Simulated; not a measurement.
Here is a calculation.

input.yaml

```yaml
crystal:
  lattice:
    - [0.0, 2.31, 2.31]
    - [2.31, 0.0, 2.31]
    - [2.31, 2.31, 0.0]
  atoms:
    - { symbol: Hf, position: [0.5, 0.5, 0.5] }
    - { symbol: B, position: [0.0, 0.0, 0.0] }
hamiltonian:
  xc: pbe
  pseudopotentials: { kind: paw }
kpoints:
  mp_grid: { grid: [10, 10, 10] }
scf:
  occupations: { method: gaussian, width: 0.019 }
output:
  forces: true
  stress: true
  eigenvalues: true
  write_density: true
  write_potential: true
  elf: true
  volumetric_format: npy
```

Potentials or basis: built-in PAW.

Command:

```console
$ dft run input.yaml --threads 2 --pin off --max-ram 5632MiB --backend cpu --events-out ev --progress --plain --runs-dir out
```

Q: What does it give for the band gap on the k mesh?

A: None (metal or under the smearing width).

Q: What does it give for the pressure?

A: 29.3 GPa.

Caveat: the pressure on the cell as given is tens of GPa. The run has no spin-orbit coupling, so splittings on Hf are missing.

Time and hardware: the PBE single point behind this (2 atoms in its input) took 0.73 s of wall time on 2 threads of Intel Xeon 6975P-C (Granite Rapids), with a peak memory of 0.37 GiB. The host was shared with other jobs. The program was a development build.
